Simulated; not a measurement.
**Al2Ru: substituted relatives**

Aim: put other elements on the sites of Al2Ru (Al → Ga, Ru → Os; Al → B), relax each crystal within the symmetry of the start, and see how size, gap and stability follow.

Method: DFT PBE, scalar-relativistic, plane waves, PAW.

3 further runs of the same task are left out: 1 that didn't finish, 2 set aside as unsound or not needed.

### 1 The starting structure

Symmetry: Fddd, No. 70, orthorhombic system. The conventional cell has a = 4.738 Å, b = 8.053 Å, c = 8.835 Å, α = 90.00°, β = 90.00°, γ = 90.00°. Around Al (site symmetry 2) lie 5 Ru at 2.59 to 2.74 Å and 5 Al at 2.61 to 2.75 Å. Ru (site symmetry 222) has 10 Al at 2.59 to 2.74 Å as nearest neighbours.

Structure file:

```
Al Ru
1.0
     0.00000    4.02632    4.41770
     2.36907    0.00000    4.41770
     2.36907    4.02632    0.00000
Al Ru
4 2
Direct
  0.07901 0.42099 0.07901
  0.42099 0.07901 0.42099
  0.17099 0.82901 0.17099
  0.82901 0.17099 0.82901
  0.75000 0.75000 0.75000
  0.50000 0.50000 0.50000
```

It goes back to an entry of the Materials Project, which need not be the stable form.

It is the result of an earlier relaxation at this level (volume 14.05 Å³/atom; gap on the mesh: 0.09 eV).

### 2 Band edges over the zone

input.yaml

```yaml
crystal:
  lattice:
    - [0.0, 4.0263163776, 4.4177033716]
    - [2.3690654923, 0.0, 4.4177033716]
    - [2.3690654923, 4.0263163776, 0.0]
  atoms:
    - { symbol: Al, position: [0.0790116664, 0.4209883336, 0.0790116664] }
    - { symbol: Al, position: [0.4209883336, 0.0790116664, 0.4209883336] }
    - { symbol: Al, position: [0.1709883336, 0.8290116664, 0.1709883336] }
    - { symbol: Al, position: [0.8290116664, 0.1709883336, 0.8290116664] }
    - { symbol: Ru, position: [0.75, 0.75, 0.75] }
    - { symbol: Ru, position: [0.5, 0.5, 0.5] }
basis:
  ecutwfc: 420
kpoints:
  mp_grid: { grid: [10, 10, 10] }
  band_path: { path: [VBM, CBM], npoints: 2 }
hamiltonian:
  xc: pbe
scf:
  occupations: { method: gaussian, width: 0.01 }
output:
  forces: true
  stress: true
  eigenvalues: true
checkpoint:
  read: start.run
  write: ck
  compress: false
  write_wavefunctions: false
  write_every: 100000
```

Command:

```
$ dft run input.yaml --threads 1 --pin off --max-ram 2560MiB --backend cpu --events-out ev --progress --plain --runs-dir out
```

Output, cut to the lines that bear on the results:

```text
Warning: RAYON_NUM_THREADS=1 ignored (pool sized by the plan → 1); use --threads N
[...]
Pseudopotentials: kind: paw
Pseudopotential: Al, paw, valence charge 3, recommended cutoff 420 eV (normal), Al.paw
Pseudopotential: Ru, paw, valence charge 16, recommended cutoff 420 eV (normal), Ru.paw
Functional definition: PBE
[...]
Crystal: 6 atoms, lattice volume = 84.277 Å³
Basis set: ecut = 420 eV, 1633 PW (Γ), exchange–correlation on 80×72×64 points (8 copies of the dense FFT grid, shifted against one another)
Bands: 28, of which v1, the nominal top of the filled ones, is band 22 counted from 1 (21 counted from 0)
Symmetry: 8 space group operations
Space group: Fddd (ITA 70), of the structure as read, at distance tolerance 4.4e-5 Å
[...]
NSCF: frozen V_eff on 5 k-points
NSCF: frozen V_eff on 3 k-points
SCF converged after 6 iterations
Free energy (F): -13911.547400 eV
[...]
E sigma→0 (E₀):  -13911.547400 eV
Fermi energy:    13.842685 eV
[...]
--- Forces (eV/Å), atoms counted from 1 ---
  atom   1  Al     0.00000000     0.00329926    -0.00000000
  atom   2  Al     0.00000000    -0.00329926    -0.00000000
  atom   3  Al     0.00000000    -0.00329926     0.00000000
  atom   4  Al     0.00000000     0.00329926     0.00000000
  atom   5  Ru    -0.00000000    -0.00000000    -0.00000000
  atom   6  Ru     0.00000000     0.00000000     0.00000000
[...]
--- Stress (GPa, compression-positive) ---
       -0.026086      -0.000000       0.000000
       -0.000000      -0.003135       0.000000
        0.000000       0.000000      -0.011257
  P = ⅓ Tr σ = -0.0135 GPa (-0.135 kbar)
--- Band table (eV; the first three rows and the last of 171) ---
[...]
```

Run time: 49 s. Hardware: 1 thread of Intel Xeon Platinum 8175M at 2.50GHz (Skylake/Cascade Lake), shared host; peak memory 0.61 GiB.

start.run is the saved state of the run that this one goes on from.

Valence top (0.000, 0.000, 0.000), conduction bottom (0.000, 0.323, 0.323) in fractional k; the gap is 0.081 eV.

### 3 Swap Al → Ga, Ru → Os

Ga2Os starts from the relaxed positions of Al2Ru, with all lengths scaled by 1.000, a guess from tabulated radii.

### 4 Quick check of gap, pressure and forces (Ga2Os)

input.yaml

```yaml
crystal:
  lattice:
    - [0.0, 4.0263163776, 4.4177033716]
    - [2.3690654923, 0.0, 4.4177033716]
    - [2.3690654923, 4.0263163776, 0.0]
  atoms:
    - { symbol: Ga, position: [0.0790116664, 0.4209883336, 0.0790116664] }
    - { symbol: Ga, position: [0.4209883336, 0.0790116664, 0.4209883336] }
    - { symbol: Ga, position: [0.1709883336, 0.8290116664, 0.1709883336] }
    - { symbol: Ga, position: [0.8290116664, 0.1709883336, 0.8290116664] }
    - { symbol: Os, position: [0.75, 0.75, 0.75] }
    - { symbol: Os, position: [0.5, 0.5, 0.5] }
basis:
  ecutwfc: 420
kpoints:
  mp_grid: { grid: [6, 6, 6] }
hamiltonian:
  xc: pbe
scf:
  occupations: { method: gaussian, width: 0.1 }
output:
  forces: true
  stress: true
  eigenvalues: true
```

Command:

```
$ dft run input.yaml --threads 1 --pin off --max-ram 2560MiB --backend cpu --events-out ev --progress --plain --runs-dir out
```

Output, cut to the lines that bear on the results:

```text
Warning: RAYON_NUM_THREADS=1 ignored (pool sized by the plan → 1); use --threads N
[...]
[... 1 set-up line as earlier in the session ...]
Pseudopotential: Ga, paw, valence charge 13, recommended cutoff 420 eV (normal), Ga.paw
Pseudopotential: Os, paw, valence charge 16, recommended cutoff 420 eV (normal), Os.paw
[... 1 set-up line as earlier in the session ...]
[...]
Crystal: 6 atoms, lattice volume = 84.277 Å³
[...]
  atom   3  Ga     0.00000000    -0.31379745     0.00000000
  atom   4  Ga     0.00000000     0.31379745     0.00000000
  atom   5  Os    -0.00000000     0.00000000     0.00000000
  atom   6  Os     0.00000000     0.00000000    -0.00000000
[...]
--- Stress (GPa, compression-positive) ---
        5.821368       0.000000       0.000000
        0.000000      10.838769       0.000000
        0.000000       0.000000       3.308988
  P = ⅓ Tr σ = 6.6564 GPa (66.564 kbar)
--- Band table (eV; the first three rows and the last of 46) ---
[...]
```

It took 15 s on 1 thread of Intel Xeon Platinum 8175M at 2.50GHz (Skylake/Cascade Lake), shared host; peak memory 0.51 GiB.

From the probe: pressure 6.7 GPa, largest force 0.31 eV/Å, gap on this mesh 0.54 eV. The gap decides the next run's mesh: 10×10×10 points and a smearing of 0.02 eV.

(Part 1 of 4 ends here.)
